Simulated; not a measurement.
# Ta3In2Se6: one candidate structure, part 2 of 4

Where does Ta3In2Se6 go from the start given, structure listed in a database for this formula (P-6m2, No. 187)?

DFT PBEsol, scalar-relativistic, plane waves, PAW. The steps go on from the part before.

## 3. Coarse relaxation

Changes to input.yaml since step 2:

```diff
@@ -30 +30,6 @@
   eigenvalues: true
+relax:
+  adjacent_minimum: "off"
+  f_tol: 0.04
+  max_steps: 70
+  cell: { stress_tol: 0.4 }
```

Launch:

```console
$ dft run input.yaml --threads 1 --pin off --max-ram 2560MiB --backend cpu --events-out ev --progress --plain --runs-dir out
```

The log of the run:

```text
Warning: RAYON_NUM_THREADS=1 ignored (pool sized by the plan → 1); use --threads N
Engine: dft, aarch64-unknown-linux-gnu
Pseudopotentials: kind: paw
Pseudopotential: Ta, paw, valence charge 13, recommended cutoff 420 eV (normal), Ta.paw
Pseudopotential: In, paw, valence charge 13, recommended cutoff 420 eV (normal), In.paw
Pseudopotential: Se, paw, valence charge 16, recommended cutoff 420 eV (normal), Se.paw
Functional definition: PBEsol
  exchange = pbesol_x
  correlation = pbesol_c
Crystal: 11 atoms, lattice volume = 274.240 Å³
Basis set: ecut = 420 eV, 5313 PW (Γ), exchange–correlation on 48×48×360 points (8 copies of the dense FFT grid, shifted against one another)
Bands: 97, of which v1, the nominal top of the filled ones, is band 81 counted from 1 (80 counted from 0)
Symmetry: 12 space group operations
Space group: P-6m2 (ITA 187), of the structure as read, at distance tolerance 6.5e-5 Å
k-points: 7 of 36 (time reversal used)
Non-local potential: Ta, projectors of the file, l = 0: 3, l = 1: 2, l = 2: 2, l = 3: 1
Non-local potential: In, projectors of the file, l = 0: 2, l = 1: 2, l = 2: 2, l = 3: 2
Non-local potential: Se, projectors of the file, l = 0: 2, l = 1: 2, l = 2: 3, l = 3: 1
PAW form: soft (Blöchl's): semilocal exchange-correlation on the pseudo side does not see the compensation charge
PAW frozen core: Ta, regenerated for the run's functional, and the local potential with it (the file was generated under x = pbe(κ = 0.804, μ = 0.2195149727645171), c = pbe(β = 0.06672455060314922))
PAW frozen core: In, regenerated for the run's functional, and the local potential with it (the file was generated under x = pbe(κ = 0.804, μ = 0.2195149727645171), c = pbe(β = 0.06672455060314922))
PAW frozen core: Se, regenerated for the run's functional, and the local potential with it (the file was generated under x = pbe(κ = 0.804, μ = 0.2195149727645171), c = pbe(β = 0.06672455060314922))
PAW one-centre angular grid: Ta, 590 points (default); XC on 64 Gauss nodes
PAW one-centre angular grid: In, 590 points (default); XC on 64 Gauss nodes
PAW one-centre angular grid: Se, 590 points (default); XC on 64 Gauss nodes
Initial density: superposition of atomic densities (neutral atoms: chi_scale 0, normalization atom), corrected by the library's trained network
Initial wavefunctions: pseudopotential atomic-orbital guess
Functional: x = pbesol(κ = 0.804, μ = 0.12345679012345678), c = pbesol(β = 0.046)
SCF iter   1: F=—  HF=-73023.244949 eV  |F-HF|=—  |Δ(HF+E_count)|=         —  Δρ=4.25e-3  dr2=3.65e-1  ethr=1.77e-3  ⟨swp⟩=6.0  Hψ=2398  notcnv=0  defer=2
preconditioner: auto → LDOS  [metal: Δε(μ)=0.094 eV  Ē_g=10.498 eV  σ=0.100 eV  W_gap=0.49  n_scr=86 (ndim 8)  ℏωp=19.7 eV  f_vac=0.107  D(μ)=2.98/eV (n_scr^D=10)  β→1.0]
SCF iter   2: F=—  HF=-73023.268795 eV  |F-HF|=—  |Δ(HF+E_count)|=   2.38e-2  Δρ=3.92e-3  dr2=1.16e0  ethr=2.27e-4  ⟨swp⟩=2.3  Hψ=1009  notcnv=0  defer=53  recentre
SCF iter   3: F=—  HF=-73023.238617 eV  |F-HF|=—  |Δ(HF+E_count)|=   3.02e-2  Δρ=1.68e-3  dr2=7.14e-2  ethr=2.27e-4  ⟨swp⟩=2.0  Hψ=734  notcnv=0  defer=53
SCF iter   4: F=—  HF=-73023.238489 eV  |F-HF|=—  |Δ(HF+E_count)|=   1.28e-4  Δρ=3.90e-4  dr2=1.83e-3  ethr=4.44e-5  ⟨swp⟩=1.0  Hψ=661  notcnv=0  defer=43
SCF iter   5: F=—  HF=-73023.238189 eV  |F-HF|=—  |Δ(HF+E_count)|=   2.99e-4  Δρ=9.99e-5  dr2=3.91e-4  ethr=1.14e-6  ⟨swp⟩=2.0  Hψ=793  notcnv=0  defer=43
SCF iter   6: F=—  HF=-73023.238195 eV  |F-HF|=—  |Δ(HF+E_count)|=   5.39e-6  Δρ=5.77e-5  dr2=8.86e-5  ethr=2.43e-7  ⟨swp⟩=2.0  Hψ=695  notcnv=0  defer=43
SCF iter   7: F=—  HF=-73023.238279 eV  |F-HF|=—  |Δ(HF+E_count)|=   8.39e-5  Δρ=1.47e-5  dr2=2.69e-6  ethr=5.50e-8  ⟨swp⟩=2.0  Hψ=777  notcnv=0  defer=12
SCF iter   8: F=—  HF=-73023.238279 eV  |F-HF|=—  |Δ(HF+E_count)|=   3.89e-8  Δρ=4.50e-6  dr2=1.66e-7  ethr=1.67e-9  ⟨swp⟩=2.0  Hψ=800  notcnv=0  defer=12
SCF iter   9: F=-73023.238279 eV  HF=-73023.238279 eV  |F-HF|=1.37e-8  |Δ(HF+E_count)|=   1.55e-8  Δρ=1.50e-6  dr2=1.80e-8  ethr=6.21e-11  ⟨swp⟩=9.6  Hψ=2785  notcnv=0
SCF 1 converged in 9 iterations: F = -73023.238279 eV  dr2 = 1.80e-8
relax step   1: F+E_penalty+E_count = -73023.23827859 eV  Δ(F+E_penalty+E_count) = +0.000e0 eV  max|allowed force component| = 5.180e-1 eV/Å  Δτ_max = 0.0000 Å  P = -3.769 GPa  Ω = 274.240 Å³  (9 SCF iters, dr2 threshold 1.00e-7 eV, accepted)
Crystal: 11 atoms, lattice volume = 252.145 Å³
Basis set: ecut = 420 eV, 4945 PW (Γ), exchange–correlation on 48×48×360 points (8 copies of the dense FFT grid, shifted against one another)
Initial density: handed on by an earlier stage of this run
Initial wavefunctions: those handed on with the density
iter 1 solved again at ethr=6.01e-4 eV; its pass at ethr=3.10e-3 eV (dr2=9.68e-1 eV) is discarded
SCF iter   1: F=—  HF=-73023.323523 eV  |F-HF|=—  |Δ(HF+E_count)|=         —  Δρ=8.67e-3  dr2=9.68e-1  ethr=6.01e-4  ⟨swp⟩=1.9  Hψ=2978  notcnv=0
preconditioner: auto → LDOS  [insulator: Δε(μ)=0.108 eV  Ē_g=10.905 eV  σ=0.100 eV  W_gap=0.55  n_scr=86 (ndim 8)  ℏωp=20.5 eV  f_vac=0.111  D(μ)=2.08/eV (n_scr^D=8)  ε∞_Penn≈4.5  β→1.0]
SCF iter   2: F=—  HF=-73023.851878 eV  |F-HF|=—  |Δ(HF+E_count)|=   5.28e-1  Δρ=1.82e-2  dr2=1.57e1  ethr=6.01e-4  ⟨swp⟩=4.1  Hψ=1121  notcnv=0  recentre
SCF iter   3: F=—  HF=-73023.234556 eV  |F-HF|=—  |Δ(HF+E_count)|=   6.17e-1  Δρ=3.99e-3  dr2=2.06e-1  ethr=6.01e-4  ⟨swp⟩=2.7  Hψ=992  notcnv=0  defer=67
SCF iter   4: F=—  HF=-73023.214594 eV  |F-HF|=—  |Δ(HF+E_count)|=   2.00e-2  Δρ=4.74e-4  dr2=2.98e-3  ethr=1.28e-4  ⟨swp⟩=2.0  Hψ=757  notcnv=0  defer=67
SCF iter   5: F=—  HF=-73023.214260 eV  |F-HF|=—  |Δ(HF+E_count)|=   3.33e-4  Δρ=1.65e-4  dr2=3.18e-4  ethr=1.85e-6  ⟨swp⟩=2.0  Hψ=782  notcnv=0  defer=67
SCF iter   6: F=—  HF=-73023.214278 eV  |F-HF|=—  |Δ(HF+E_count)|=   1.78e-5  Δρ=4.73e-5  dr2=1.46e-5  ethr=1.97e-7  ⟨swp⟩=2.0  Hψ=948  notcnv=0  defer=67
SCF iter   7: F=—  HF=-73023.214278 eV  |F-HF|=—  |Δ(HF+E_count)|=   7.18e-7  Δρ=1.50e-5  dr2=1.95e-6  ethr=9.09e-9  ⟨swp⟩=2.0  Hψ=899  notcnv=0  defer=67
SCF iter   8: F=-73023.214277 eV  HF=-73023.214277 eV  |F-HF|=4.79e-7  |Δ(HF+E_count)|=   2.23e-7  Δρ=5.07e-6  dr2=5.14e-7  ethr=6.83e-10  ⟨swp⟩=12.3  Hψ=2993  notcnv=0
SCF 2 converged in 8 iterations: F = -73023.214277 eV  dr2 = 5.14e-7
relax step   2: F+E_penalty+E_count = -73023.21427681 eV  Δ(F+E_penalty+E_count) = +2.400e-2 eV  max|allowed force component| = 8.244e-1 eV/Å  Δτ_max = 0.1067 Å  P = +4.776 GPa  Ω = 252.145 Å³  energy of the carried Pulay correction = +3.787e-3 eV  (8 SCF iters, dr2 threshold 1.10e-6 eV, rejected (line search))
Crystal: 11 atoms, lattice volume = 262.526 Å³
Basis set: ecut = 420 eV, 5101 PW (Γ), exchange–correlation on 48×48×360 points (8 copies of the dense FFT grid, shifted against one another)
iter 1 solved again at ethr=2.58e-4 eV; its pass at ethr=3.10e-3 eV (dr2=4.16e-1 eV) is discarded
SCF iter   1: F=—  HF=-73023.443596 eV  |F-HF|=—  |Δ(HF+E_count)|=         —  Δρ=4.90e-3  dr2=4.14e-1  ethr=2.58e-4  ⟨swp⟩=1.6  Hψ=3041  notcnv=0
preconditioner: auto → LDOS  [insulator: Δε(μ)=0.125 eV  Ē_g=10.807 eV  σ=0.100 eV  W_gap=0.62  n_scr=86 (ndim 8)  ℏωp=20.1 eV  f_vac=0.109  D(μ)=3.38/eV (n_scr^D=12)  ε∞_Penn≈4.5  β→1.0]
SCF iter   2: F=—  HF=-73023.461197 eV  |F-HF|=—  |Δ(HF+E_count)|=   1.76e-2  Δρ=5.51e-3  dr2=5.48e-1  ethr=2.57e-4  ⟨swp⟩=3.1  Hψ=982  notcnv=0
SCF iter   3: F=—  HF=-73023.404447 eV  |F-HF|=—  |Δ(HF+E_count)|=   5.67e-2  Δρ=7.92e-4  dr2=1.58e-2  ethr=2.57e-4  ⟨swp⟩=2.0  Hψ=835  notcnv=0  defer=36
SCF iter   4: F=—  HF=-73023.403556 eV  |F-HF|=—  |Δ(HF+E_count)|=   8.91e-4  Δρ=2.64e-4  dr2=1.51e-3  ethr=9.82e-6  ⟨swp⟩=2.0  Hψ=757  notcnv=0  defer=36
SCF iter   5: F=—  HF=-73023.403437 eV  |F-HF|=—  |Δ(HF+E_count)|=   1.20e-4  Δρ=6.91e-5  dr2=3.08e-5  ethr=9.35e-7  ⟨swp⟩=2.0  Hψ=769  notcnv=0  defer=36
SCF iter   6: F=—  HF=-73023.403427 eV  |F-HF|=—  |Δ(HF+E_count)|=   9.44e-6  Δρ=2.93e-5  dr2=8.00e-6  ethr=1.91e-8  ⟨swp⟩=2.6  Hψ=893  notcnv=0  defer=36
SCF iter   7: F=—  HF=-73023.403477 eV  |F-HF|=—  |Δ(HF+E_count)|=   4.96e-5  Δρ=1.56e-5  dr2=1.63e-6  ethr=4.97e-9  ⟨swp⟩=2.0  Hψ=792  notcnv=0  defer=38
SCF iter   8: F=—  HF=-73023.403477 eV  |F-HF|=—  |Δ(HF+E_count)|=   2.14e-7  Δρ=5.42e-6  dr2=2.11e-7  ethr=1.01e-9  ⟨swp⟩=2.0  Hψ=880  notcnv=0  defer=38
SCF iter   9: F=—  HF=-73023.403477 eV  |F-HF|=—  |Δ(HF+E_count)|=   2.24e-9  Δρ=1.96e-6  dr2=5.97e-8  ethr=1.31e-10  ⟨swp⟩=2.0  Hψ=705  notcnv=0  defer=38
iter 10 did not close the SCF: its close was put off until two iterations running show no level that it waits for move by more than its bar (scf_convergence_deferred on its scf_iter line)
SCF iter  10: F=-73023.403477 eV  HF=-73023.403477 eV  |F-HF|=2.07e-9  |Δ(HF+E_count)|=   1.28e-9  Δρ=4.67e-7  dr2=2.32e-9  ethr=4.37e-12  ⟨swp⟩=10.3  Hψ=3008  notcnv=0
iter 11 did not close the SCF: its close was put off until two iterations running show no level that it waits for move by more than its bar (scf_convergence_deferred on its scf_iter line)
SCF iter  11: F=-73023.403477 eV  HF=-73023.403477 eV  |F-HF|=1.46e-11  |Δ(HF+E_count)|=    0.00e0  Δρ=9.40e-8  dr2=1.32e-11  ethr=1.44e-12  ⟨swp⟩=2.0  Hψ=1479  notcnv=0
SCF iter  12: F=-73023.403477 eV  HF=-73023.403477 eV  |F-HF|=0.00e0  |Δ(HF+E_count)|=    0.00e0  Δρ=2.49e-8  dr2=9.89e-12  ethr=1.00e-12  ⟨swp⟩=1.0  Hψ=1321  notcnv=0
SCF 3 converged in 12 iterations: F = -73023.403477 eV  dr2 = 9.89e-12
relax step   3: F+E_penalty+E_count = -73023.40347661 eV  Δ(F+E_penalty+E_count) = -1.652e-1 eV  max|allowed force component| = 5.486e-2 eV/Å  Δτ_max = 0.0675 Å  P = -0.360 GPa  Ω = 262.526 Å³  energy of the carried Pulay correction = +1.969e-3 eV  (12 SCF iters, accepted)
[... 11 lines left out ...]
relax step   4: F+E_penalty+E_count = -73023.40959552 eV  Δ(F+E_penalty+E_count) = -6.119e-3 eV  max|allowed force component| = 3.446e-2 eV/Å  Δτ_max = 0.0377 Å  P = +0.136 GPa  Ω = 260.286 Å³  energy of the carried Pulay correction = +2.355e-3 eV  (6 SCF iters, dr2 threshold 7.69e-7 eV, accepted)
Initial wavefunctions: pseudopotential atomic-orbital guess (no wavefunctions were taken with the density)
iter 1 solved again at ethr=2.35e-7 eV; its pass at ethr=3.10e-3 eV (dr2=3.79e-4 eV) is discarded
SCF iter   1: F=—  HF=-73023.407476 eV  |F-HF|=—  |Δ(HF+E_count)|=         —  Δρ=6.07e-5  dr2=1.75e-6  ethr=2.35e-7  ⟨swp⟩=4.0  Hψ=4267  notcnv=0
preconditioner: auto → LDOS  [insulator: Δε(μ)=0.157 eV  Ē_g=10.778 eV  σ=0.100 eV  W_gap=0.73  n_scr=86 (ndim 8)  ℏωp=20.2 eV  f_vac=0.109  D(μ)=2.02/eV (n_scr^D=8)  ε∞_Penn≈4.5  β→1.0]
SCF iter   2: F=—  HF=-73023.407339 eV  |F-HF|=—  |Δ(HF+E_count)|=   1.37e-4  Δρ=1.87e-5  dr2=1.48e-6  ethr=1.08e-9  ⟨swp⟩=3.0  Hψ=1419  notcnv=0
SCF iter   3: F=—  HF=-73023.407338 eV  |F-HF|=—  |Δ(HF+E_count)|=   6.35e-7  Δρ=5.90e-6  dr2=6.77e-7  ethr=9.17e-10  ⟨swp⟩=2.0  Hψ=1220  notcnv=0
SCF iter   4: F=—  HF=-73023.407338 eV  |F-HF|=—  |Δ(HF+E_count)|=   5.94e-8  Δρ=2.76e-6  dr2=7.88e-8  ethr=4.20e-10  ⟨swp⟩=2.0  Hψ=732  notcnv=0
SCF iter   5: F=-73023.407338 eV  HF=-73023.407338 eV  |F-HF|=2.68e-9  |Δ(HF+E_count)|=   1.36e-8  Δρ=8.18e-7  dr2=2.65e-9  ethr=4.37e-12  ⟨swp⟩=5.0  Hψ=3007  notcnv=0
SCF 5 converged in 5 iterations: F = -73023.407338 eV  dr2 = 2.65e-9
relax step   5: F+E_penalty+E_count = -73023.40733837 eV  Δ(F+E_penalty+E_count) = +2.257e-3 eV  max|allowed force component| = 3.450e-2 eV/Å  Δτ_max = 0.0000 Å  P = +0.133 GPa  Ω = 260.286 Å³  stress off target by 1.50e-1 GPa  SCF on the basis re-selected at this cell (its energy is not comparable with the rows above)  (5 SCF iters)
basis re-selected at this cell: Δ(F+E_penalty+E_count) = +2.257e-3 eV, ΔP = -0.003 GPa vs the last step (what re-selecting the basis moved, of the pressure what is left beyond the Pulay correction that the steps carried, after the strain that the cell walked since its last selection, with what the two solves' SCF thresholds leave and, on support functions, any second-order correction that the steps lacked; it is no measure of the basis error at this ecutwfc). This SCF's stress stands 1.50e-1 GPa from its target on what of the cell is left free (relax.cell.stress_tol is 4.00e-1 GPa) and its largest allowed force component is 3.45e-2 eV/Å (relax.f_tol is 4.00e-2 eV/Å): within both
SCF converged after 5 iterations
Free energy (F): -73023.407338 eV
Harris-Foulkes:  -73023.407338 eV  (|F-HF|=2.68e-9)
Internal energy: -73023.397227 eV  (E = F + TS)
E sigma→0 (E₀):  -73023.402283 eV
Entropy (-TS):   -0.010111 eV (-0.919 meV/atom)
Fermi energy:    10.449084 eV
--- Per-component energies (eV) ---
  E_band       = -2799.185512
  E_kinetic    = 2299.340564
  E_local      = -28284.276744  (includes V_loc(G=0)·N_el)
  E_nonlocal   = -2769.782241
  E_hartree    = 13497.162759
  E_xc         = -1704.798684
  E_vxc        = -1408.086842  (∫ρ·V_xc dr)
  E_paw        = -44184.329945  (= ΣΔE_a)
  E_vpaw       = 369.300784  (= ΣTr[D̂ρ^β])
  E_aug_tail   = -0.003020  (compensation charges beyond the density's cutoff)
  E_ewald      = -11883.873362
  E_core_change = 7.163447  (= ΣΔE_core)
  E_smearing   = -0.010111  (= −TS)
  E_closure    = 0.000000  (closes the sum)
  Σ components = -73023.407338   (vs F -73023.407338, Δ=0.00e0)
--- Forces (eV/Å), atoms counted from 1 ---
  atom   1  Ta     0.00000000     0.00000000     0.00000000
  atom   2  Ta     0.00000000     0.00000000    -0.03449944
  atom   3  Ta     0.00000000     0.00000000     0.03449944
  atom   4  In     0.00000000     0.00000000    -0.00746618
  atom   5  In     0.00000000     0.00000000     0.00746618
  atom   6  Se     0.00000000     0.00000000     0.01924154
  atom   7  Se     0.00000000     0.00000000     0.03103892
  atom   8  Se     0.00000000     0.00000000     0.00251034
  atom   9  Se     0.00000000     0.00000000    -0.01924154
  atom  10  Se     0.00000000     0.00000000    -0.00251034
  atom  11  Se     0.00000000     0.00000000    -0.03103892
  max |Σ_I F_I| component: 7.12e-16 eV/Å
--- Stress (GPa, compression-positive) ---
        0.149730       0.000000      -0.000000
        0.000000       0.149730       0.000000
       -0.000000      -0.000000       0.098085
  P = ⅓ Tr σ = 0.1325 GPa (1.325 kbar)
--- Band table (eV; the first three rows and the last of 7) ---
  k-point 0: bands = ["-57.6209", "-57.4972", "-57.4972", "-37.3966", "-37.3966", "-37.3955", "-37.3955", "-37.3949", "-37.3927", "-37.3844", "-37.3844", "-37.3839", "-37.3839", "-37.3839", "-37.3839", "-37.3807", "-37.3807", "-37.3806", "-37.3806", "-37.3622", "-37.3622", "-37.3622", "-37.3622", "-36.7403", "-36.7403", "-36.7403", "-36.7403", "-36.7192", "-36.7192", "-36.7192", "-36.7192", "-36.7094", "-36.7094", "-24.1889", "-24.0866", "-24.0866", "-24.0517", "-24.0517", "-23.9110", "-23.9110", "-23.9110", "-23.9110", "-4.4770", "-4.3283", "-4.2593", "-4.1500", "-4.1500", "-4.1500", "-4.1500", "-4.0855", "-4.0654", "-4.0094", "-4.0094", "-4.0094", "-4.0094", "-3.3074", "-2.7846", "-2.7806", "2.3239", "2.7218", "4.0375", "4.9024", "5.7307", "7.4434", "8.0843", "8.0843", "8.2589", "8.2589", "8.2590", "8.2590", "8.4764", "9.0501", "9.0501", "9.3086", "9.3086", "9.3090", "9.3090", "9.6259", "10.5289", "11.1375", "11.2517", "13.1868", "13.1868", "13.2067", "13.2067", "13.2880", "13.2880", "13.2925", "13.2925", "13.3871", "13.7610", "13.7610", "13.7635", "13.7635", "14.0619", "14.6992", "15.6454"]
  k-point 1: bands = ["-57.6187", "-57.4950", "-57.4950", "-37.3966", "-37.3966", "-37.3959", "-37.3955", "-37.3946", "-37.3924", "-37.3842", "-37.3842", "-37.3839", "-37.3839", "-37.3839", "-37.3839", "-37.3807", "-37.3806", "-37.3801", "-37.3800", "-37.3622", "-37.3622", "-37.3616", "-37.3616", "-36.7402", "-36.7402", "-36.7396", "-36.7396", "-36.7194", "-36.7194", "-36.7193", "-36.7193", "-36.7091", "-36.7091", "-24.1770", "-24.1078", "-24.0747", "-24.0747", "-24.0645", "-23.9671", "-23.9671", "-23.9238", "-23.9238", "-4.2703", "-4.2249", "-4.1680", "-4.1615", "-4.1445", "-4.0930", "-4.0930", "-4.0921", "-4.0176", "-4.0176", "-3.9331", "-3.7901", "-3.7877", "-3.1186", "-2.6019", "-2.5981", "2.7746", "3.1153", "4.4820", "5.2694", "6.0805", "6.8934", "6.9908", "7.1066", "7.2967", "7.9525", "8.0975", "8.3245", "8.4177", "8.4199", "8.4880", "8.6706", "8.8534", "8.8541", "9.0485", "9.5658", "10.3717", "10.6305", "10.6828", "11.9357", "12.3835", "12.9484", "13.2031", "13.2288", "13.2389", "13.3126", "13.3268", "13.4210", "13.7878", "14.1676", "14.1709", "14.9576", "15.2446", "15.5644", "15.7288"]
  k-point 2: bands = ["-57.6144", "-57.4907", "-57.4907", "-37.3967", "-37.3967", "-37.3965", "-37.3956", "-37.3940", "-37.3918", "-37.3845", "-37.3845", "-37.3841", "-37.3841", "-37.3834", "-37.3834", "-37.3806", "-37.3806", "-37.3789", "-37.3788", "-37.3621", "-37.3621", "-37.3604", "-37.3604", "-36.7402", "-36.7402", "-36.7384", "-36.7384", "-36.7198", "-36.7198", "-36.7194", "-36.7194", "-36.7085", "-36.7085", "-24.2178", "-24.1531", "-24.0899", "-24.0772", "-24.0772", "-24.0508", "-24.0508", "-23.9492", "-23.9492", "-4.2367", "-4.2364", "-4.1830", "-4.1772", "-4.0713", "-4.0657", "-4.0340", "-4.0340", "-3.9762", "-3.9762", "-3.2251", "-3.0712", "-3.0587", "-2.7045", "-2.1780", "-2.1753", "3.9068", "4.1068", "4.9275", "5.1868", "5.2107", "5.6032", "5.6970", "6.4468", "6.4537", "6.8440", "7.2525", "7.6813", "7.8679", "7.8701", "8.2124", "8.6522", "8.7025", "8.8866", "9.0534", "9.0537", "9.5450", "9.8381", "9.8683", "11.8993", "12.0471", "12.2009", "12.4633", "13.0104", "13.2372", "13.2563", "13.4765", "13.6663", "13.9389", "14.3086", "14.3240", "14.7838", "14.8604", "15.2589", "15.5908"]
  k-point 6: bands = ["-57.6111", "-57.4874", "-57.4874", "-37.3973", "-37.3969", "-37.3960", "-37.3959", "-37.3936", "-37.3913", "-37.3846", "-37.3846", "-37.3843", "-37.3843", "-37.3830", "-37.3830", "-37.3794", "-37.3793", "-37.3793", "-37.3792", "-37.3609", "-37.3609", "-37.3607", "-37.3607", "-36.7390", "-36.7390", "-36.7386", "-36.7386", "-36.7201", "-36.7201", "-36.7196", "-36.7196", "-36.7080", "-36.7080", "-24.2202", "-24.1891", "-24.1351", "-24.0797", "-24.0797", "-24.0482", "-24.0482", "-24.0329", "-24.0329", "-4.1706", "-4.1702", "-4.1076", "-4.1075", "-4.0740", "-4.0738", "-4.0528", "-4.0528", "-4.0306", "-4.0303", "-2.5139", "-2.4441", "-2.4130", "-2.3265", "-1.7519", "-1.7500", "4.8260", "5.0526", "5.1066", "5.1296", "5.2900", "5.3116", "5.9004", "5.9081", "6.1944", "6.2466", "6.3609", "6.3612", "6.4287", "6.9645", "7.0670", "7.3845", "8.1959", "8.2804", "8.6320", "9.0348", "9.9223", "9.9725", "10.8803", "11.1744", "11.3822", "11.4204", "11.8026", "12.3478", "12.5019", "12.5052", "13.4114", "13.5517", "14.0217", "14.1400", "14.3422", "14.5696", "14.7255", "14.9708", "15.5280"]
--- Relaxed structure (4 steps of the walk, 3 accepted, 1 SCFs on fresh bases) ---
  F+E_penalty+E_count = -73023.40733837 eV   max|allowed force component| = 3.450e-2 eV/Å   (the final SCF, on the basis selected at the relaxed cell)
  cell:  # Å, volume = 260.2859 Å³
    - [3.4389446424768515, 0.0, 0.0]
    - [-1.7194723212384257, 2.978213422593347, 0.0]
    - [0.0, 0.0, 25.41379733978395]
  atoms:
    - { symbol: Ta, position: [1.7400578232827784e-34, -3.278510543630382e-35, 0.0] }
    - { symbol: Ta, position: [-3.3172800792958515e-34, -1.4116880693749642e-33, 0.6704900947526699] }
    - { symbol: Ta, position: [-9.866659084767841e-34, -1.178335260093037e-33, 0.32950990524733004] }
    - { symbol: In, position: [3.1418071207385898e-34, 6.8848721416238e-34, 0.16669551590716453] }
    - { symbol: In, position: [3.7782238733256635e-34, 8.157705646797947e-34, 0.8333044840928353] }
    - { symbol: Se, position: [0.6666666666666665, 0.33333333333333337, 0.0654362330674264] }
    - { symbol: Se, position: [0.6666666666666665, 0.33333333333333337, 0.7359634280105596] }
    - { symbol: Se, position: [0.6666666666666665, 0.33333333333333337, 0.3940879468458215] }
    - { symbol: Se, position: [0.6666666666666665, 0.33333333333333337, 0.9345637669325735] }
    - { symbol: Se, position: [0.6666666666666665, 0.33333333333333337, 0.6059120531541782] }
    - { symbol: Se, position: [0.6666666666666665, 0.33333333333333337, 0.2640365719894401] }
```

Run time: 2 min. Hardware: 1 thread of Arm Neoverse V1, shared host; peak memory 0.59 GiB.

Step by step:

```csv
step,energy from step 1 (eV/cell),largest force component (eV/Å),pressure (GPa),volume (Å³)
1,0.0000,0.5180,-3.77,274.24
2,0.0240,0.8244,4.78,252.14
3,-0.1652,0.0549,-0.36,262.53
4,-0.1713,0.0345,0.14,260.29
5,-0.1691,0.0345,0.13,260.29
```

Step 1 is the start. Step 5 repeats the geometry before it on a plane-wave basis chosen anew for that cell, so its energy need not be comparable with the rows above. Step 2 was tried and not accepted.

|  | before | after | change |
| --- | --- | --- | --- |
| a (Å) | 3.494 | 3.439 | -1.6 % |
| b (Å) | 3.494 | 3.439 | -1.6 % |
| c (Å) | 25.934 | 25.414 | -2.0 % |
| volume (Å³/atom) | 24.93 | 23.66 | -5.1 % |
| shortest distance (Å) | 2.611 | 2.576 | -1.3 % |
| space group (0.01 Å) | P-6m2 | P-6m2 | same |

Forces and stress were held to the start's 12 operations: a distortion of lower symmetry was not tested.

(Continued in part 3 of 4.)
